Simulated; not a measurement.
# GeSO (singlet): PBE, r2SCAN, PBE0, B3LYP, wB97M-V, B2PLYP over vertical spin and charge gaps and displaced geometries, cc-pVDZ

How well do these functionals follow the top wave-function level for GeSO (singlet) over vertical spin and charge gaps and displaced geometries?

Method: cc-pVDZ, all electrons in the functionals, frozen cores in the correlation of double hybrids and RPA; program: unnamed code, Gaussian basis.

To be run: PBE, r2SCAN, PBE0, B3LYP, wB97M-V, B2PLYP, at charge 0, singlet; charge 0, triplet; charge 1, doublet; displaced geometry v1; displaced geometry v2.

20 further runs of the same task are left out: 4 for a known fault of the program, 6 that didn't finish, 10 set aside as unsound or not needed.

## 1. The system

The geometry is a PBE0/def2-TZVP stationary point (not a proven minimum). No spin-orbit coupling is included. The filled d shell of Ge may be among the frozen orbitals whatever the setting's name suggests; the logs give the count.

3 atoms, charge 0, spin multiplicity 1.

Atoms are counted from 1 here; the program's logs count them from 0.

Bond lengths: Ge1–S2 2.170 Å, Ge1–O3 1.808 Å, S2–O3 1.768 Å. Angles: S2–Ge1–O3 51.8°, Ge1–S2–O3 53.5°, Ge1–O3–S2 74.7°.

Coordinates:

```csv
atom,x (Å),y (Å),z (Å)
Ge1,0.0000,0.1142,0.7400
S2,0.0000,0.3332,-1.4192
O3,0.0000,-1.1862,-0.5155
```

No dispersion term is added; wB97M-V holds VV10 nonlocal correlation. B3LYP takes the VWN-RPA correlation.

The geometry shown and the zero of energy belong to the point charge 0, singlet. The yardstick, RCCSDT(Q), and other wave-function levels (R restricted, U unrestricted, valence and pair active spaces) come from earlier runs.

## 2. PBE, charge 0, singlet

File in.yaml:

```yaml
crystal:
  periodic: [false, false, false]
  atoms:
    - {symbol: Ge, position_ang: [0.000000, 0.114171, 0.740003]}
    - {symbol: S, position_ang: [0.000000, 0.333240, -1.419196]}
    - {symbol: O, position_ang: [0.000000, -1.186217, -0.515475]}
basis:
  gaussian: {orbitals: cc-pVDZ}
hamiltonian: {xc: {name: PBE}}
output: {orbitals: {seedname: orbitals}}
```

The run is started by

```
> dft run in.yaml --threads 1 --pin off --events-out ev --progress --plain --max-ram 2393MiB
```

The program printed, cut to the lines that bear on the results:

```text
Functional definition: PBE
  name "PBE"
  cite "Perdew, Burke & Ernzerhof, Phys. Rev. Lett. 77, 3865 (1996) doi:10.1103/PhysRevLett.77.3865"
  parent pbe
[...]
649 factors; integrals over basis functions are off by at most 8.0e-4 eV
[...]
mean field -69384.18583436 eV, -2549.8217991224 hartree, gradient 3.1e-5 eV, S^2 0.000000; 0 other end points of the search recorded, 0 dependent functions left out
reference -69384.18585933 eV, -2549.8218000400 hartree; 28, 28 occupied and 31, 31 virtual orbitals, 649 factors
Total energy: -69384.18585933 eV, -2549.8218000400 hartree
```

It took 1.2 s on 1 thread of Intel Xeon 6975P-C, shared host.

## 3. PBE, charge 0, triplet

Edit in.yaml of step 2 so:

```diff
@@ -8,2 +8,3 @@
   gaussian: {orbitals: cc-pVDZ}
+magnetization: {spin_polarized: true, initial_magnetization: 2}
 hamiltonian: {xc: {name: PBE}}
```

Same command.

The program printed, cut to the lines that bear on the results:

```text
Functional definition: PBE
  name "PBE"
  cite "Perdew, Burke & Ernzerhof, Phys. Rev. Lett. 77, 3865 (1996) doi:10.1103/PhysRevLett.77.3865"
  parent pbe
[...]
649 factors; integrals over basis functions are off by at most 8.0e-4 eV
[...]
mean field -69382.14694845 eV, -2549.7468714474 hartree, gradient 7.7e-6 eV, S^2 2.003785; 14 other end points of the search recorded, 0 dependent functions left out
reference -69382.14697616 eV, -2549.7468724657 hartree; 29, 27 occupied and 30, 32 virtual orbitals, 649 factors
Total energy: -69382.14697616 eV, -2549.7468724657 hartree
```

Run time: 10 s. Hardware: 1 thread of Intel Xeon 6975P-C, shared host.

From the report: ⟨S²⟩ of the determinant 2.004 (pure triplet: 2.00).

From charge 0, singlet: +2.039 eV.

## 4. PBE, charge 1, doublet

Edit in.yaml of step 3 so:

```diff
@@ -8,3 +8,4 @@
   gaussian: {orbitals: cc-pVDZ}
-magnetization: {spin_polarized: true, initial_magnetization: 2}
+total_charge: 1
+magnetization: {spin_polarized: true, initial_magnetization: 1}
 hamiltonian: {xc: {name: PBE}}
```

Same command.

The program printed, cut to the lines that bear on the results:

```text
Functional definition: PBE
  name "PBE"
  cite "Perdew, Burke & Ernzerhof, Phys. Rev. Lett. 77, 3865 (1996) doi:10.1103/PhysRevLett.77.3865"
  parent pbe
[...]
648 factors; integrals over basis functions are off by at most 8.0e-4 eV
[...]
mean field -69375.61273554 eV, -2549.5067435519 hartree, gradient 8.0e-5 eV, S^2 0.755329; 3 other end points of the search recorded, 0 dependent functions left out
reference -69375.61276152 eV, -2549.5067445064 hartree; 28, 27 occupied and 31, 32 virtual orbitals, 648 factors
Total energy: -69375.61276152 eV, -2549.5067445064 hartree
```

Wall time 2.8 s (1 thread of Intel Xeon 6975P-C, shared host).

From the report: ⟨S²⟩ of the determinant 0.755 (pure doublet: 0.75).

From charge 0, singlet: +8.573 eV.

## 5. PBE, displaced geometry v1

File in.yaml:

```yaml
crystal:
  periodic: [false, false, false]
  atoms:
    - {symbol: Ge, position_ang: [-0.006026, 0.112738, 0.750092]}
    - {symbol: S, position_ang: [-0.006859, 0.315664, -1.420260]}
    - {symbol: O, position_ang: [0.041105, -1.144483, -0.559152]}
basis:
  gaussian: {orbitals: cc-pVDZ}
hamiltonian: {xc: {name: PBE}}
output: {orbitals: {seedname: orbitals}}
```

Launched as before.

The program printed, cut to the lines that bear on the results:

```text
Functional definition: PBE
  name "PBE"
  cite "Perdew, Burke & Ernzerhof, Phys. Rev. Lett. 77, 3865 (1996) doi:10.1103/PhysRevLett.77.3865"
  parent pbe
[...]
648 factors; integrals over basis functions are off by at most 8.9e-4 eV
[...]
mean field -69384.03325376 eV, -2549.8161918887 hartree, gradient 7.7e-5 eV, S^2 0.000000; 1 other end points of the search recorded, 0 dependent functions left out
reference -69384.03327841 eV, -2549.8161927947 hartree; 28, 28 occupied and 31, 31 virtual orbitals, 648 factors
Total energy: -69384.03327841 eV, -2549.8161927947 hartree
```

Wall time 1.1 s (1 thread of Intel Xeon 6975P-C, shared host).

From charge 0, singlet: +0.153 eV.

## 6. PBE, displaced geometry v2

File in.yaml:

```yaml
crystal:
  periodic: [false, false, false]
  atoms:
    - {symbol: Ge, position_ang: [0.055497, 0.115135, 0.736471]}
    - {symbol: S, position_ang: [-0.109377, 0.342577, -1.411135]}
    - {symbol: O, position_ang: [-0.032757, -1.209303, -0.515594]}
basis:
  gaussian: {orbitals: cc-pVDZ}
hamiltonian: {xc: {name: PBE}}
output: {orbitals: {seedname: orbitals}}
```

Launched as before.

The program printed, cut to the lines that bear on the results:

```text
Functional definition: PBE
  name "PBE"
  cite "Perdew, Burke & Ernzerhof, Phys. Rev. Lett. 77, 3865 (1996) doi:10.1103/PhysRevLett.77.3865"
  parent pbe
[...]
649 factors; integrals over basis functions are off by at most 7.6e-4 eV
[...]
mean field -69384.22642398 eV, -2549.8232907635 hartree, gradient 3.1e-5 eV, S^2 0.000000; 0 other end points of the search recorded, 0 dependent functions left out
reference -69384.22644903 eV, -2549.8232916839 hartree; 28, 28 occupied and 31, 31 virtual orbitals, 649 factors
Total energy: -69384.22644903 eV, -2549.8232916839 hartree
```

It took 0.81 s on 1 thread of Intel Xeon 6975P-C, shared host.

From charge 0, singlet: -0.041 eV.

## 7. r2SCAN, charge 0, singlet

File in.yaml:

```yaml
crystal:
  periodic: [false, false, false]
  atoms:
    - {symbol: Ge, position_ang: [0.000000, 0.114171, 0.740003]}
    - {symbol: S, position_ang: [0.000000, 0.333240, -1.419196]}
    - {symbol: O, position_ang: [0.000000, -1.186217, -0.515475]}
basis:
  gaussian: {orbitals: cc-pVDZ}
hamiltonian: {xc: {name: r2SCAN}}
output: {forces: true}
```

Launched as before.

The program printed, cut to the lines that bear on the results:

```text
Functional definition: r2SCAN
  name "r2SCAN"
  cite "Furness, Kaplan, Ning, Perdew & Sun, J. Phys. Chem. Lett. 11, 8208 (2020) doi:10.1021/acs.jpclett.0c02405"
  cite "Furness, Kaplan, Ning, Perdew & Sun, J. Phys. Chem. Lett. 11, 9248 (2020) doi:10.1021/acs.jpclett.0c03077"
  parent r2scan
[...]
649 factors; integrals over basis functions are off by at most 8.0e-4 eV
[...]
reference -69397.13588958 eV, -2550.2977048738 hartree; 28, 28 occupied and 31, 31 virtual orbitals, 649 factors
Total energy: -69397.13588958 eV, -2550.2977048738 hartree
Atom 0 at     0.000000     0.114171     0.740003 Å, force     0.000000     0.346967     0.792954 eV/Å
Atom 1 at     0.000000     0.333240    -1.419196 Å, force     0.000000     1.122747    -1.059710 eV/Å
Atom 2 at     0.000000    -1.186217    -0.515475 Å, force    -0.000000    -1.469714     0.266756 eV/Å
Dipole moment:     0.000000     0.291136     0.494308 e Å
```

Wall time 1.9 s (1 thread of Intel Xeon 6975P-C, shared host).

## 8. r2SCAN, charge 0, triplet

Edit in.yaml of step 7 so:

```diff
@@ -8,2 +8,3 @@
   gaussian: {orbitals: cc-pVDZ}
+magnetization: {spin_polarized: true, initial_magnetization: 2}
 hamiltonian: {xc: {name: r2SCAN}}
```

Launched as before.

The program printed:

```text
Functional definition: r2SCAN
  name "r2SCAN"
  cite "Furness, Kaplan, Ning, Perdew & Sun, J. Phys. Chem. Lett. 11, 8208 (2020) doi:10.1021/acs.jpclett.0c02405"
  cite "Furness, Kaplan, Ning, Perdew & Sun, J. Phys. Chem. Lett. 11, 9248 (2020) doi:10.1021/acs.jpclett.0c03077"
  parent r2scan
  parameter k0 = 0.174
  parameter k1 = 0.065
  parameter a1 = 4.9479
  exchange = r2scan_x(k0 = k0, k1 = k1, a1 = a1)
  correlation = r2scan_c
649 factors; integrals over basis functions are off by at most 8.0e-4 eV
mean field evaluation 1: about -69388.8139 eV, gradient 3.8e1 eV
mean field evaluation 2: about -69268.4847 eV, gradient 1.3e2 eV
mean field evaluation 4: about -69389.2804 eV, gradient 2.7e1 eV
mean field evaluation 8: about -69395.1615 eV, gradient 3.0e-1 eV
mean field evaluation 16: about -69395.1623 eV, gradient 9.0e-4 eV
mean field evaluation 32: about -69394.5526 eV, gradient 4.6e-4 eV
mean field evaluation 64: about -69394.5526 eV, gradient 1.7e-2 eV
mean field evaluation 96: about -69388.5426 eV, gradient 2.1e1 eV
mean field -69395.16225979 eV, -2550.2251753168 hartree, gradient 7.6e-6 eV, S^2 2.009885; 11 other end points of the search recorded, 0 dependent functions left out
the calculation of the forces begins
reference -69395.16226835 eV, -2550.2251756316 hartree; 29, 27 occupied and 30, 32 virtual orbitals, 649 factors
Total energy: -69395.16226835 eV, -2550.2251756316 hartree
Atom 0 at     0.000000     0.114171     0.740003 Å, force    -0.000000     2.053574     5.616552 eV/Å
Atom 1 at     0.000000     0.333240    -1.419196 Å, force    -0.000000    -2.168001    -1.820527 eV/Å
Atom 2 at     0.000000    -1.186217    -0.515475 Å, force    -0.000000     0.114427    -3.796026 eV/Å
Dipole moment:     0.000000     0.228535    -0.279657 e Å
```

It took 16 s on 1 thread of Intel Xeon 6975P-C, shared host.

From the report: ⟨S²⟩ of the determinant 2.010 (pure triplet: 2.00).

From charge 0, singlet: +1.974 eV.

## 9. r2SCAN, charge 1, doublet

Edit in.yaml of step 8 so:

```diff
@@ -8,4 +8,4 @@
   gaussian: {orbitals: cc-pVDZ}
-magnetization: {spin_polarized: true, initial_magnetization: 2}
+total_charge: 1
+magnetization: {spin_polarized: true, initial_magnetization: 1}
 hamiltonian: {xc: {name: r2SCAN}}
-output: {forces: true}
```

Launched as before.

The program printed, cut to the lines that bear on the results:

```text
Functional definition: r2SCAN
  name "r2SCAN"
  cite "Furness, Kaplan, Ning, Perdew & Sun, J. Phys. Chem. Lett. 11, 8208 (2020) doi:10.1021/acs.jpclett.0c02405"
  cite "Furness, Kaplan, Ning, Perdew & Sun, J. Phys. Chem. Lett. 11, 9248 (2020) doi:10.1021/acs.jpclett.0c03077"
  parent r2scan
[...]
648 factors; integrals over basis functions are off by at most 8.0e-4 eV
[...]
mean field -69388.40844170 eV, -2549.9769770801 hartree, gradient 2.1e-5 eV, S^2 0.760730; 2 other end points of the search recorded, 0 dependent functions left out
reference -69388.40844989 eV, -2549.9769773809 hartree; 28, 27 occupied and 31, 32 virtual orbitals, 648 factors
Total energy: -69388.40844989 eV, -2549.9769773809 hartree
```

Wall time 5.5 s (1 thread of Intel Xeon 6975P-C, shared host).

From the report: ⟨S²⟩ of the determinant 0.761 (pure doublet: 0.75).

From charge 0, singlet: +8.727 eV.

## 10. r2SCAN, displaced geometry v1

File in.yaml:

```yaml
crystal:
  periodic: [false, false, false]
  atoms:
    - {symbol: Ge, position_ang: [-0.006026, 0.112738, 0.750092]}
    - {symbol: S, position_ang: [-0.006859, 0.315664, -1.420260]}
    - {symbol: O, position_ang: [0.041105, -1.144483, -0.559152]}
basis:
  gaussian: {orbitals: cc-pVDZ}
hamiltonian: {xc: {name: r2SCAN}}
output: {forces: true}
```

The command is unchanged.

The program printed, cut to the lines that bear on the results:

```text
Functional definition: r2SCAN
  name "r2SCAN"
  cite "Furness, Kaplan, Ning, Perdew & Sun, J. Phys. Chem. Lett. 11, 8208 (2020) doi:10.1021/acs.jpclett.0c02405"
  cite "Furness, Kaplan, Ning, Perdew & Sun, J. Phys. Chem. Lett. 11, 9248 (2020) doi:10.1021/acs.jpclett.0c03077"
  parent r2scan
[...]
648 factors; integrals over basis functions are off by at most 8.9e-4 eV
[...]
reference -69396.99547376 eV, -2550.2925446877 hartree; 28, 28 occupied and 31, 31 virtual orbitals, 648 factors
Total energy: -69396.99547376 eV, -2550.2925446877 hartree
Atom 0 at    -0.006026     0.112738     0.750092 Å, force    -0.015535     0.408480     0.503385 eV/Å
Atom 1 at    -0.006859     0.315664    -1.420260 Å, force    -0.082508     2.517555    -1.551864 eV/Å
Atom 2 at     0.041105    -1.144483    -0.559152 Å, force     0.098043    -2.926035     1.048479 eV/Å
Dipole moment:    -0.010715     0.266786     0.528642 e Å
```

It took 1.8 s on 1 thread of Intel Xeon 6975P-C, shared host.

From charge 0, singlet: +0.140 eV.

## 11. r2SCAN, displaced geometry v2

File in.yaml:

```yaml
crystal:
  periodic: [false, false, false]
  atoms:
    - {symbol: Ge, position_ang: [0.055497, 0.115135, 0.736471]}
    - {symbol: S, position_ang: [-0.109377, 0.342577, -1.411135]}
    - {symbol: O, position_ang: [-0.032757, -1.209303, -0.515594]}
basis:
  gaussian: {orbitals: cc-pVDZ}
hamiltonian: {xc: {name: r2SCAN}}
output: {forces: true}
```

Same command.

The program printed, cut to the lines that bear on the results:

```text
Functional definition: r2SCAN
  name "r2SCAN"
  cite "Furness, Kaplan, Ning, Perdew & Sun, J. Phys. Chem. Lett. 11, 8208 (2020) doi:10.1021/acs.jpclett.0c02405"
  cite "Furness, Kaplan, Ning, Perdew & Sun, J. Phys. Chem. Lett. 11, 9248 (2020) doi:10.1021/acs.jpclett.0c03077"
  parent r2scan
[...]
649 factors; integrals over basis functions are off by at most 7.6e-4 eV
[...]
reference -69397.16487074 eV, -2550.2987699120 hartree; 28, 28 occupied and 31, 31 virtual orbitals, 649 factors
Total energy: -69397.16487074 eV, -2550.2987699120 hartree
Atom 0 at     0.055497     0.115135     0.736471 Å, force     0.047133     0.056650     0.622559 eV/Å
Atom 1 at    -0.109377     0.342577    -1.411135 Å, force    -0.070715     0.682808    -0.879638 eV/Å
Atom 2 at    -0.032757    -1.209303    -0.515594 Å, force     0.023583    -0.739458     0.257080 eV/Å
Dipole moment:     0.035196     0.308284     0.483746 e Å
```

It took 1.8 s on 1 thread of Intel Xeon 6975P-C, shared host.

From charge 0, singlet: -0.029 eV.

## 12. PBE0, charge 0, singlet

File in.yaml:

```yaml
crystal:
  periodic: [false, false, false]
  atoms:
    - {symbol: Ge, position_ang: [0.000000, 0.114171, 0.740003]}
    - {symbol: S, position_ang: [0.000000, 0.333240, -1.419196]}
    - {symbol: O, position_ang: [0.000000, -1.186217, -0.515475]}
basis:
  gaussian: {orbitals: cc-pVDZ}
hamiltonian: {xc: {name: PBE0}}
output: {forces: true, orbitals: {seedname: orbitals}}
```

The command is unchanged.

The program printed, cut to the lines that bear on the results:

```text
Functional definition: PBE0
  name "PBE0"
  cite "Adamo & Barone, J. Chem. Phys. 110, 6158 (1999) doi:10.1063/1.478522"
  cite "Perdew, Burke & Ernzerhof, Phys. Rev. Lett. 77, 3865 (1996) doi:10.1103/PhysRevLett.77.3865"
  parent pbe
[...]
649 factors; integrals over basis functions are off by at most 8.0e-4 eV
[...]
reference -69386.08008551 eV, -2549.8914115681 hartree; 28, 28 occupied and 31, 31 virtual orbitals, 649 factors
Total energy: -69386.08008551 eV, -2549.8914115681 hartree
Atom 0 at     0.000000     0.114171     0.740003 Å, force     0.000000     0.248042     0.672944 eV/Å
Atom 1 at     0.000000     0.333240    -1.419196 Å, force     0.000000     0.784787    -0.837737 eV/Å
Atom 2 at     0.000000    -1.186217    -0.515475 Å, force    -0.000000    -1.032829     0.164793 eV/Å
Dipole moment:     0.000000     0.313168     0.526335 e Å
```

Wall time 1.4 s (1 thread of Intel Xeon 6975P-C, shared host).

## 13. PBE0, charge 0, triplet

Edit in.yaml of step 12 so:

```diff
@@ -8,2 +8,3 @@
   gaussian: {orbitals: cc-pVDZ}
+magnetization: {spin_polarized: true, initial_magnetization: 2}
 hamiltonian: {xc: {name: PBE0}}
```

The command is unchanged.

The program printed:

```text
Functional definition: PBE0
  name "PBE0"
  cite "Adamo & Barone, J. Chem. Phys. 110, 6158 (1999) doi:10.1063/1.478522"
  cite "Perdew, Burke & Ernzerhof, Phys. Rev. Lett. 77, 3865 (1996) doi:10.1103/PhysRevLett.77.3865"
  parent pbe
  parameter a = 0.25
  parameter kappa = 0.804
  parameter beta = 0.06672455060314922
  exchange = (1 - a)*pbe_x(kappa = kappa, mu = beta*pi^2/3) + a*exact_x
  correlation = pbe_c(beta = beta)
649 factors; integrals over basis functions are off by at most 8.0e-4 eV
mean field evaluation 1: about -69378.4508 eV, gradient 3.5e1 eV
mean field evaluation 2: about -69310.1916 eV, gradient 1.1e2 eV
mean field evaluation 4: about -69383.3020 eV, gradient 2.5e0 eV
mean field evaluation 8: about -69383.4441 eV, gradient 6.1e-1 eV
mean field evaluation 16: about -69383.4482 eV, gradient 1.4e-3 eV
mean field evaluation 32: about -69384.0378 eV, gradient 7.5e-5 eV
mean field -69384.03779356 eV, -2549.8163587235 hartree, gradient 1.1e-6 eV, S^2 2.007955; 4 other end points of the search recorded, 0 dependent functions left out
the calculation of the forces begins
reference -69384.03781413 eV, -2549.8163594792 hartree; 29, 27 occupied and 30, 32 virtual orbitals, 649 factors
Total energy: -69384.03781413 eV, -2549.8163594792 hartree
Atom 0 at     0.000000     0.114171     0.740003 Å, force     0.000000     1.967813     5.609489 eV/Å
Atom 1 at     0.000000     0.333240    -1.419196 Å, force     0.000000    -2.544297    -1.661536 eV/Å
Atom 2 at     0.000000    -1.186217    -0.515475 Å, force    -0.000000     0.576485    -3.947953 eV/Å
Dipole moment:     0.000000     0.248403    -0.267635 e Å
```

Wall time 5.5 s (1 thread of Intel Xeon 6975P-C, shared host).

From the report: ⟨S²⟩ of the determinant 2.008 (pure triplet: 2.00).

From charge 0, singlet: +2.042 eV.

## 14. PBE0, charge 1, doublet

Edit in.yaml of step 13 so:

```diff
@@ -8,4 +8,5 @@
   gaussian: {orbitals: cc-pVDZ}
-magnetization: {spin_polarized: true, initial_magnetization: 2}
+total_charge: 1
+magnetization: {spin_polarized: true, initial_magnetization: 1}
 hamiltonian: {xc: {name: PBE0}}
-output: {forces: true, orbitals: {seedname: orbitals}}
+output: {orbitals: {seedname: orbitals}}
```

The command is unchanged.

The program printed, cut to the lines that bear on the results:

```text
Functional definition: PBE0
  name "PBE0"
  cite "Adamo & Barone, J. Chem. Phys. 110, 6158 (1999) doi:10.1063/1.478522"
  cite "Perdew, Burke & Ernzerhof, Phys. Rev. Lett. 77, 3865 (1996) doi:10.1103/PhysRevLett.77.3865"
  parent pbe
[...]
648 factors; integrals over basis functions are off by at most 8.0e-4 eV
[...]
mean field -69377.36684689 eV, -2549.5712059549 hartree, gradient 1.7e-5 eV, S^2 0.762139; 2 other end points of the search recorded, 0 dependent functions left out
reference -69377.36686636 eV, -2549.5712066704 hartree; 28, 27 occupied and 31, 32 virtual orbitals, 648 factors
Total energy: -69377.36686636 eV, -2549.5712066704 hartree
```

Run time: 3.8 s. Hardware: 1 thread of Intel Xeon 6975P-C, shared host.

From the report: ⟨S²⟩ of the determinant 0.762 (pure doublet: 0.75).

From charge 0, singlet: +8.713 eV.

The fields below are evaluated on a grid from the run's orbitals.

Frontier orbitals at PBE0/cc-pVDZ (alpha spin), with the share of their density that lies nearest to each atom:

```csv
orbital,energy (eV),lies on
HOMO-1,-15.21,S2 68 %; O3 30 %
HOMO,-15.19,S2 52 %; Ge1 44 %
LUMO,-8.86,Ge1 86 %; O3 8 %; S2 6 %
```

ELF in a plane through or near 3 of the atoms.

Ten even steps from ' ' (0.00) to '@' (0.99):
```
                                                        
                                                        
                                                        
                      ..::::::..                        
                    ::--++++++--....                    
                  ::++##%%%%%%**==--..                  
                  ::**%%@@%%####**==..      ..          
      ....::::....::++##**--==%%##++::::--++**++--      
      ::--++**++++==++**##**##%%++--::--++##%%%%##::    
    ::==**%%@@@@##==--==++++==::::::::::--**@@@@@@**..  
    ::++##@@@@%%==::::..====::..==**++==::++@@@@@@%%::  
    ::++**%%@@##--##%%--++##==::++**++++::**@@@@@@@@--  
    ..--++%%@@%%::....::%%%%++::--==++----##@@@@@@%%--  
      ..::==**####**##%%%%##++==------++##@@@@@@@@**..  
          ::--==++**######**====++++**##@@@@@@@@%%--    
              ....::--==--::..::--==**%%%%%%##==::      
                  ........      ..::--++**++::..        
                                                        
                                                        
                                                        
```
The map spans 7.4 Å across and 7.1 Å up, centred on the molecule. Atoms in the plane (x, y in Å): Ge1 (1.1, -0.4), S2 (-1.1, -0.5), O3 (-0.1, 0.9).

On the surface of density 0.002 e/bohr³ the electrostatic potential runs from 3.72 V near O3 to 7.87 V near Ge1.

The spin density lies nearest to S2 62 %; O3 33 %.

(Part 1 of 3 ends here.)
